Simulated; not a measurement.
# C₆H₁₅Ga: a spread of methods and bases

Aim: run C₆H₁₅Ga under a spread of inputs, and see what each costs and gives.

The runs use an electronic-structure code, Gaussian basis; the settings change from run to run.

## (1) The geometry

The structure was relaxed beforehand with PBE0-D4 in a triple-zeta def2 set.

SMILES `C[CH](C)[GaH][CH](C)C`, 22 atoms, charge 0, spin multiplicity 1.

Atoms are counted from 1 here; the program's logs count them from 0.

Bond lengths: C1–C2 1.526 Å, C1–H8 1.097 Å, C1–H9 1.093 Å, C1–H10 1.095 Å, C2–C3 1.524 Å, C2–Ga4 1.992 Å, C2–H11 1.101 Å, C3–H12 1.097 Å, C3–H13 1.093 Å, C3–H14 1.095 Å, Ga4–C5 1.992 Å, Ga4–H15 1.585 Å, C5–C6 1.529 Å, C5–C7 1.522 Å, C5–H16 1.097 Å, C6–H17 1.097 Å, C6–H18 1.094 Å, C6–H19 1.096 Å and more. Angles: C2–C1–H8 111.3°, C2–C1–H9 112.2°, C2–C1–H10 111.5°, H8–C1–H9 107.6°, H8–C1–H10 106.7°, H9–C1–H10 107.3°, C1–C2–C3 111.6°, C1–C2–Ga4 112.0°, C1–C2–H11 107.6°, C3–C2–Ga4 113.2°, C3–C2–H11 108.0°, Ga4–C2–H11 103.8°, C2–C3–H12 111.4°, C2–C3–H13 112.3°, C2–C3–H14 111.5°, H12–C3–H13 107.4°, H12–C3–H14 106.8°, H13–C3–H14 107.2° and more.

## (2) B3LYP/cc-pVTZ-DK

This run has charge +1, multiplicity 2, D4 dispersion, relativity set to scalar, the search for lower states set to full.

File in.yaml:

```yaml
crystal:
  periodic: [false, false, false]
  atoms:
    - {symbol: C, position_ang: [-0.927224, -2.495627, 1.350855]}
    - {symbol: C, position_ang: [-1.308862, -1.221078, 0.603990]}
    - {symbol: C, position_ang: [-1.519228, -1.484301, -0.882463]}
    - {symbol: Ga, position_ang: [-0.034337, 0.266718, 0.966563]}
    - {symbol: C, position_ang: [0.601526, 1.498798, -0.463985]}
    - {symbol: C, position_ang: [1.780615, 0.834679, -1.176630]}
    - {symbol: C, position_ang: [0.983225, 2.876997, 0.057625]}
    - {symbol: H, position_ang: [-1.685585, -3.277004, 1.218015]}
    - {symbol: H, position_ang: [-0.811862, -2.325508, 2.424338]}
    - {symbol: H, position_ang: [0.018165, -2.908711, 0.983532]}
    - {symbol: H, position_ang: [-2.260060, -0.861011, 1.024436]}
    - {symbol: H, position_ang: [-2.284951, -2.252182, -1.047829]}
    - {symbol: H, position_ang: [-1.832897, -0.587363, -1.423019]}
    - {symbol: H, position_ang: [-0.602189, -1.845187, -1.359466]}
    - {symbol: H, position_ang: [0.534125, 0.443201, 2.436047]}
    - {symbol: H, position_ang: [-0.213376, 1.605384, -1.189977]}
    - {symbol: H, position_ang: [2.158374, 1.469897, -1.987592]}
    - {symbol: H, position_ang: [1.513193, -0.129193, -1.620135]}
    - {symbol: H, position_ang: [2.621967, 0.663750, -0.495988]}
    - {symbol: H, position_ang: [0.136787, 3.397536, 0.514258]}
    - {symbol: H, position_ang: [1.769544, 2.813053, 0.816306]}
    - {symbol: H, position_ang: [1.363060, 3.517180, -0.748890]}
basis:
  gaussian: {orbitals: cc-pVTZ-DK}
total_charge: 1
magnetization: {spin_polarized: true, initial_magnetization: 1}
hamiltonian: {xc: {name: B3LYP}, dispersion: d4, pseudopotentials: {relativity: scalar}}
scf: {lower_state_search: full}
```

The run is started by

```bash
$ dft run in.yaml --threads 5 --pin off --events-out ev --progress --plain --max-ram 66560MiB --backend cuda --devices 0, --max-vram 37GiB
```

The log of the run:

```text
Functional definition: B3LYP
  name "B3LYP"
  cite "Stephens, Devlin, Chabalowski & Frisch, J. Phys. Chem. 98, 11623 (1994) doi:10.1021/j100096a001"
  cite "Becke, Phys. Rev. A 38, 3098 (1988) doi:10.1103/PhysRevA.38.3098"
  cite "Lee, Yang & Parr, Phys. Rev. B 37, 785 (1988) doi:10.1103/PhysRevB.37.785"
  cite "Vosko, Wilk & Nusair, Can. J. Phys. 58, 1200 (1980) doi:10.1139/p80-159"
  parameter a0 = 0.2
  parameter ax = 0.72
  parameter ac = 0.81
  exchange = (1 - a0 - ax)*slater_x + ax*b88_x + a0*exact_x
  correlation = (1 - ac)*vwn_rpa_c + ac*lyp_c
2299 factors; their error is unknown
mean field evaluation 1: about -59325.3521 eV, gradient 8.5e1 eV
mean field evaluation 2: about -59209.6088 eV, gradient 1.6e2 eV
mean field evaluation 4: about -59358.5147 eV, gradient 1.8e1 eV
mean field evaluation 8: about -59360.6045 eV, gradient 7.5e-1 eV
mean field evaluation 16: about -59360.7571 eV, gradient 4.9e-3 eV
mean field evaluation 32: about -59333.2935 eV, gradient 7.8e1 eV
mean field evaluation 64: about -59350.2665 eV, gradient 2.0e1 eV
mean field -59360.75705063 eV, -2181.4675854443 hartree, gradient 4.5e-5 eV, S^2 0.759804; 2 other end points of the search recorded, 0 dependent functions left out
reference -59360.75738204 eV, -2181.4675976236 hartree; 41, 40 occupied and 392, 393 virtual orbitals, 2299 factors
Total energy: -59361.49884562 eV, -2181.4948459074 hartree
Relativity: scalar
```

It took 34 s on 1 × H100 (card shared with other runs) with 5 threads of AMD EPYC 7R13, shared host; peak host memory 1.2 GiB.

⟨S²⟩ 0.760.

## (3) B2GP-PLYP/ANO-RCC-VTZP

This run has a point charge of 0.50 e beside it, the search for lower states set to full.

Changes to in.yaml since step 2:

```diff
@@ -26,6 +26,5 @@
 basis:
-  gaussian: {orbitals: cc-pVTZ-DK}
-total_charge: 1
-magnetization: {spin_polarized: true, initial_magnetization: 1}
-hamiltonian: {xc: {name: B3LYP}, dispersion: d4, pseudopotentials: {relativity: scalar}}
+  gaussian: {orbitals: ANO-RCC-VTZP, point_charges: [{charge: 0.50, position_ang: [6.791, -0.354, -0.916]}]}
+hamiltonian: {xc: {name: B2GP-PLYP}}
 scf: {lower_state_search: full}
+output: {forces: true}
```

Same command.

The log of the run:

```text
Functional definition: B2GP-PLYP
  name "B2GP-PLYP"
  cite "Karton, Tarnopolsky, Lamère, Schatz & Martin, J. Phys. Chem. A 112, 12868 (2008) doi:10.1021/jp801805p"
  cite "Becke, Phys. Rev. A 38, 3098 (1988) doi:10.1103/PhysRevA.38.3098"
  cite "Lee, Yang & Parr, Phys. Rev. B 37, 785 (1988) doi:10.1103/PhysRevB.37.785"
  parameter a = 0.65
  parameter c = 0.36
  exchange = (1 - a)*b88_x + a*exact_x
  correlation = (1 - c)*lyp_c + c*(mp2_os + mp2_ss)
2464 factors; integrals over basis functions are off by at most 1.1e-3 eV
mean field evaluation 1: about -59319.7192 eV, gradient 6.7e1 eV
mean field evaluation 2: about -59320.3110 eV, gradient 6.6e1 eV
mean field evaluation 4: about -59330.6980 eV, gradient 8.0e0 eV
mean field evaluation 8: about -59330.7881 eV, gradient 8.4e-1 eV
mean field evaluation 16: about -59330.7891 eV, gradient 4.1e-4 eV
mean field -59330.78908491 eV, -2180.3662830171 hartree, gradient 4.5e-6 eV, S^2 0.000000; 0 other end points of the search recorded, 0 dependent functions left out
15 core orbitals not correlated: weight in the atoms' cores, before any rotation towards them, 1.000 or more for the frozen orbitals, at most 0.000 for the correlated occupied ones
reference -59330.78928771 eV, -2180.3662904699 hartree; 26, 26 occupied and 392, 392 virtual orbitals, 2464 factors
second order -48.62744969 eV of doubles, -0.00000000 eV of singles
the calculation of the forces begins
Total energy: -59348.29516960 eV, -2181.0096197634 hartree
Relativity: scalar
Atom 0 at    -0.927224    -2.495627     1.350855 Å, force     0.062378    -0.235031     0.138483 eV/Å
Atom 1 at    -1.308862    -1.221078     0.603990 Å, force    -0.057021     0.265242     0.138391 eV/Å
Atom 2 at    -1.519228    -1.484301    -0.882463 Å, force    -0.046408    -0.057893    -0.266998 eV/Å
Atom 3 at    -0.034337     0.266718     0.966563 Å, force    -0.042485    -0.024621     0.223889 eV/Å
Atom 4 at     0.601526     1.498798    -0.463985 Å, force    -0.220875    -0.121670     0.027829 eV/Å
Atom 5 at     1.780615     0.834679    -1.176630 Å, force     0.191625    -0.079816    -0.207890 eV/Å
Atom 6 at     0.983225     2.876997     0.057625 Å, force     0.086624     0.244197     0.071685 eV/Å
Atom 7 at    -1.685585    -3.277004     1.218015 Å, force     0.116958     0.135242     0.018168 eV/Å
Atom 8 at    -0.811862    -2.325508     2.424338 Å, force    -0.025257    -0.025014    -0.160673 eV/Å
Atom 9 at     0.018165    -2.908711     0.983532 Å, force    -0.126625     0.060064     0.041067 eV/Å
Atom 10 at    -2.260060    -0.861011     1.024436 Å, force     0.150678    -0.053562    -0.065159 eV/Å
Atom 11 at    -2.284951    -2.252182    -1.047829 Å, force     0.121515     0.126489     0.036997 eV/Å
Atom 12 at    -1.832897    -0.587363    -1.423019 Å, force     0.038266    -0.131867     0.082982 eV/Å
Atom 13 at    -0.602189    -1.845187    -1.359466 Å, force    -0.118469     0.043575     0.070776 eV/Å
Atom 14 at     0.534125     0.443201     2.436047 Å, force    -0.086947    -0.032098    -0.345614 eV/Å
Atom 15 at    -0.213376     1.605384    -1.189977 Å, force     0.146438    -0.026401     0.110619 eV/Å
Atom 16 at     2.158374     1.469897    -1.987592 Å, force    -0.058646    -0.076077     0.099145 eV/Å
Atom 17 at     1.513193    -0.129193    -1.620135 Å, force     0.027928     0.137624     0.067670 eV/Å
Atom 18 at     2.621967     0.663750    -0.495988 Å, force    -0.108611     0.025449    -0.023677 eV/Å
Atom 19 at     0.136787     3.397536     0.514258 Å, force     0.136748    -0.090968    -0.074898 eV/Å
Atom 20 at     1.769544     2.813053     0.816306 Å, force    -0.115060     0.000944    -0.093779 eV/Å
Atom 21 at     1.363060     3.517180    -0.748890 Å, force    -0.067073    -0.089016     0.111400 eV/Å
Dipole moment:    -0.233387     0.005898    -0.096738 e Å
```

Wall time 37 s (1 × H100 (card shared with other runs) with 5 threads of AMD EPYC 7R13, shared host); peak host memory 3.9 GiB.

Largest force 0.358 eV/Å, dipole 1.21 D.

## (4) B3LYP/cc-pVTZ

Options: charge -1, multiplicity 2, a grid of angular degree 11, D3(BJ) dispersion.

Changes to in.yaml since step 3:

```diff
@@ -26,5 +26,6 @@
 basis:
-  gaussian: {orbitals: ANO-RCC-VTZP, point_charges: [{charge: 0.50, position_ang: [6.791, -0.354, -0.916]}]}
-hamiltonian: {xc: {name: B2GP-PLYP}}
-scf: {lower_state_search: full}
+  gaussian: {orbitals: cc-pVTZ, final_grid: {core_spheres: 5, valence_spheres: 4, degree: 11}}
+total_charge: -1
+magnetization: {spin_polarized: true, initial_magnetization: 1}
+hamiltonian: {xc: {name: B3LYP}, dispersion: d3bj}
 output: {forces: true}
```

Launched as before.

The log of the run:

```text
Functional definition: B3LYP
  name "B3LYP"
  cite "Stephens, Devlin, Chabalowski & Frisch, J. Phys. Chem. 98, 11623 (1994) doi:10.1021/j100096a001"
  cite "Becke, Phys. Rev. A 38, 3098 (1988) doi:10.1103/PhysRevA.38.3098"
  cite "Lee, Yang & Parr, Phys. Rev. B 37, 785 (1988) doi:10.1103/PhysRevB.37.785"
  cite "Vosko, Wilk & Nusair, Can. J. Phys. 58, 1200 (1980) doi:10.1139/p80-159"
  parameter a0 = 0.2
  parameter ax = 0.72
  parameter ac = 0.81
  exchange = (1 - a0 - ax)*slater_x + ax*b88_x + a0*exact_x
  correlation = (1 - ac)*vwn_rpa_c + ac*lyp_c
2276 factors; their error is unknown
mean field evaluation 1: about -58834.1325 eV, gradient 5.7e1 eV
mean field evaluation 2: about -58818.5171 eV, gradient 7.8e1 eV
mean field evaluation 4: about -58849.2420 eV, gradient 3.8e0 eV
mean field evaluation 8: about -58849.3508 eV, gradient 1.4e-1 eV
mean field evaluation 16: about -58849.4762 eV, gradient 1.2e-3 eV
mean field -58849.47623254 eV, -2162.6783619383 hartree, gradient 3.3e-5 eV, S^2 0.752672; 0 other end points of the search recorded, 0 dependent functions left out
the calculation of the forces begins
reference -58849.47660789 eV, -2162.6783757318 hartree; 42, 41 occupied and 391, 392 virtual orbitals, 2276 factors
Total energy: -58850.34391865 eV, -2162.7102488144 hartree
Atom 0 at    -0.927224    -2.495627     1.350855 Å, force    -0.137912    -0.218559    -0.087739 eV/Å
Atom 1 at    -1.308862    -1.221078     0.603990 Å, force    -0.570869    -0.004242     0.046133 eV/Å
Atom 2 at    -1.519228    -1.484301    -0.882463 Å, force     0.065417    -0.040833    -0.006625 eV/Å
Atom 3 at    -0.034337     0.266718     0.966563 Å, force     0.075456     0.295429     0.737460 eV/Å
Atom 4 at     0.601526     1.498798    -0.463985 Å, force     0.159727    -0.195579    -0.285648 eV/Å
Atom 5 at     1.780615     0.834679    -1.176630 Å, force     0.237322     0.245259    -0.333451 eV/Å
Atom 6 at     0.983225     2.876997     0.057625 Å, force    -0.161915     0.196874    -0.163728 eV/Å
Atom 7 at    -1.685585    -3.277004     1.218015 Å, force    -0.147562    -0.164480     0.029674 eV/Å
Atom 8 at    -0.811862    -2.325508     2.424338 Å, force     0.013025    -0.004205     0.003348 eV/Å
Atom 9 at     0.018165    -2.908711     0.983532 Å, force     0.113586     0.117113     0.017043 eV/Å
Atom 10 at    -2.260060    -0.861011     1.024436 Å, force     0.194643    -0.099697    -0.093412 eV/Å
Atom 11 at    -2.284951    -2.252182    -1.047829 Å, force    -0.042757    -0.097849    -0.068787 eV/Å
Atom 12 at    -1.832897    -0.587363    -1.423019 Å, force    -0.040356     0.027490     0.009386 eV/Å
Atom 13 at    -0.602189    -1.845187    -1.359466 Å, force     0.022599    -0.064009     0.065084 eV/Å
Atom 14 at     0.534125     0.443201     2.436047 Å, force    -0.012118    -0.058159     0.065982 eV/Å
Atom 15 at    -0.213376     1.605384    -1.189977 Å, force    -0.008945    -0.059061     0.159864 eV/Å
Atom 16 at     2.158374     1.469897    -1.987592 Å, force     0.148718     0.149306    -0.238431 eV/Å
Atom 17 at     1.513193    -0.129193    -1.620135 Å, force    -0.028088     0.092326     0.103416 eV/Å
Atom 18 at     2.621967     0.663750    -0.495988 Å, force    -0.083177    -0.064403     0.022420 eV/Å
Atom 19 at     0.136787     3.397536     0.514258 Å, force     0.055492    -0.122603     0.031561 eV/Å
Atom 20 at     1.769544     2.813053     0.816306 Å, force     0.001769    -0.054258     0.055636 eV/Å
Atom 21 at     1.363060     3.517180    -0.748890 Å, force     0.145945     0.124139    -0.069186 eV/Å
Dipole moment:    -0.107873    -0.101614    -0.504355 e Å
```

It took 21 s on 1 × H100 (card shared with other runs) with 5 threads of AMD EPYC 7R13, shared host; peak host memory 1.1 GiB.

Largest force 0.798 eV/Å, ⟨S²⟩ 0.753.

## (5) rPW86-PBE/def2-TZVPP

Changes to in.yaml since step 4:

```diff
@@ -26,6 +26,4 @@
 basis:
-  gaussian: {orbitals: cc-pVTZ, final_grid: {core_spheres: 5, valence_spheres: 4, degree: 11}}
-total_charge: -1
-magnetization: {spin_polarized: true, initial_magnetization: 1}
-hamiltonian: {xc: {name: B3LYP}, dispersion: d3bj}
+  gaussian: {orbitals: def2-TZVPP}
+hamiltonian: {xc: {name: rPW86-PBE}}
 output: {forces: true}
```

The command is unchanged.

The log of the run:

```text
Functional definition: rPW86-PBE
  name "rPW86-PBE"
  cite "Murray, Lee & Langreth, J. Chem. Theory Comput. 5, 2754 (2009) doi:10.1021/ct900365q"
  cite "Perdew, Burke & Ernzerhof, Phys. Rev. Lett. 77, 3865 (1996) doi:10.1103/PhysRevLett.77.3865"
  parent pbe
  exchange = rpw86_x
  correlation = pbe_c
2333 factors; their error is unknown
mean field evaluation 1: about -58847.7395 eV, gradient 1.3e2 eV
mean field evaluation 2: about -58715.3349 eV, gradient 2.4e2 eV
mean field evaluation 4: about -58883.4102 eV, gradient 2.1e1 eV
mean field evaluation 8: about -58884.4328 eV, gradient 1.9e-1 eV
mean field evaluation 16: about -58884.3598 eV, gradient 1.4e-3 eV
mean field -58884.35979766 eV, -2163.9603093113 hartree, gradient 5.2e-5 eV, S^2 0.000000; 0 other end points of the search recorded, 0 dependent functions left out
the calculation of the forces begins
reference -58884.35995190 eV, -2163.9603149798 hartree; 41, 41 occupied and 403, 403 virtual orbitals, 2333 factors
Total energy: -58884.35995190 eV, -2163.9603149798 hartree
Atom 0 at    -0.927224    -2.495627     1.350855 Å, force     0.060864    -0.184032     0.149567 eV/Å
Atom 1 at    -1.308862    -1.221078     0.603990 Å, force    -0.205033    -0.017176     0.060091 eV/Å
Atom 2 at    -1.519228    -1.484301    -0.882463 Å, force    -0.048277    -0.013476    -0.230533 eV/Å
Atom 3 at    -0.034337     0.266718     0.966563 Å, force     0.037837     0.058868     0.244505 eV/Å
Atom 4 at     0.601526     1.498798    -0.463985 Å, force    -0.108211     0.105401    -0.168686 eV/Å
Atom 5 at     1.780615     0.834679    -1.176630 Å, force     0.172390    -0.133999    -0.111529 eV/Å
Atom 6 at     0.983225     2.876997     0.057625 Å, force     0.020946     0.213134     0.094119 eV/Å
Atom 7 at    -1.685585    -3.277004     1.218015 Å, force    -0.077769    -0.099202    -0.003608 eV/Å
Atom 8 at    -0.811862    -2.325508     2.424338 Å, force     0.012351    -0.006015     0.111439 eV/Å
Atom 9 at     0.018165    -2.908711     0.983532 Å, force     0.093757    -0.055076    -0.025973 eV/Å
Atom 10 at    -2.260060    -0.861011     1.024436 Å, force    -0.081629     0.050452     0.045773 eV/Å
Atom 11 at    -2.284951    -2.252182    -1.047829 Å, force    -0.085591    -0.083756    -0.036223 eV/Å
Atom 12 at    -1.832897    -0.587363    -1.423019 Å, force    -0.039768     0.078915    -0.072841 eV/Å
Atom 13 at    -0.602189    -1.845187    -1.359466 Å, force     0.087119    -0.041703    -0.064541 eV/Å
Atom 14 at     0.534125     0.443201     2.436047 Å, force     0.053245     0.012327     0.122522 eV/Å
Atom 15 at    -0.213376     1.605384    -1.189977 Å, force    -0.085962     0.004372    -0.058465 eV/Å
Atom 16 at     2.158374     1.469897    -1.987592 Å, force     0.051617     0.063952    -0.097384 eV/Å
Atom 17 at     1.513193    -0.129193    -1.620135 Å, force    -0.003832    -0.098818    -0.056944 eV/Å
Atom 18 at     2.621967     0.663750    -0.495988 Å, force     0.094634    -0.023237     0.054400 eV/Å
Atom 19 at     0.136787     3.397536     0.514258 Å, force    -0.075512     0.069754     0.047902 eV/Å
Atom 20 at     1.769544     2.813053     0.816306 Å, force     0.082268     0.011389     0.078090 eV/Å
Atom 21 at     1.363060     3.517180    -0.748890 Å, force     0.044557     0.087925    -0.081679 eV/Å
Dipole moment:    -0.092548    -0.000959    -0.136221 e Å
```

Run time: 16 s. Hardware: 1 × H100 (card shared with other runs) with 5 threads of AMD EPYC 7R13, shared host; peak host memory 1.1 GiB.

Largest force 0.254 eV/Å, dipole 0.79 D.

## (6) B3LYP/def2-SVPD

Set apart from the defaults: D4 dispersion.

Changes to in.yaml since step 5:

```diff
@@ -26,4 +26,3 @@
 basis:
-  gaussian: {orbitals: def2-TZVPP}
-hamiltonian: {xc: {name: rPW86-PBE}}
-output: {forces: true}
+  gaussian: {orbitals: def2-SVPD}
+hamiltonian: {xc: {name: B3LYP}, dispersion: d4}
```

The command is unchanged.

The log of the run:

```text
Functional definition: B3LYP
  name "B3LYP"
  cite "Stephens, Devlin, Chabalowski & Frisch, J. Phys. Chem. 98, 11623 (1994) doi:10.1021/j100096a001"
  cite "Becke, Phys. Rev. A 38, 3098 (1988) doi:10.1103/PhysRevA.38.3098"
  cite "Lee, Yang & Parr, Phys. Rev. B 37, 785 (1988) doi:10.1103/PhysRevB.37.785"
  cite "Vosko, Wilk & Nusair, Can. J. Phys. 58, 1200 (1980) doi:10.1139/p80-159"
  parameter a0 = 0.2
  parameter ax = 0.72
  parameter ac = 0.81
  exchange = (1 - a0 - ax)*slater_x + ax*b88_x + a0*exact_x
  correlation = (1 - ac)*vwn_rpa_c + ac*lyp_c
2419 factors; their error is unknown
mean field evaluation 1: about -58816.3071 eV, gradient 8.9e1 eV
mean field evaluation 2: about -58794.0965 eV, gradient 1.3e2 eV
mean field evaluation 4: about -58835.1668 eV, gradient 5.8e0 eV
mean field evaluation 8: about -58835.2406 eV, gradient 8.5e-2 eV
mean field evaluation 16: about -58835.3335 eV, gradient 8.0e-5 eV
mean field -58835.33346203 eV, -2162.1586247082 hartree, gradient 8.0e-5 eV, S^2 0.000000; 0 other end points of the search recorded, 0 dependent functions left out
reference -58835.33384943 eV, -2162.1586389450 hartree; 41, 41 occupied and 237, 237 virtual orbitals, 2419 factors
Total energy: -58836.14977816 eV, -2162.1886237726 hartree
```

Wall time 13 s (1 × H100 (card shared with other runs) with 5 threads of AMD EPYC 7R13, shared host); peak host memory 1.1 GiB.

[end of part 1 of 2]
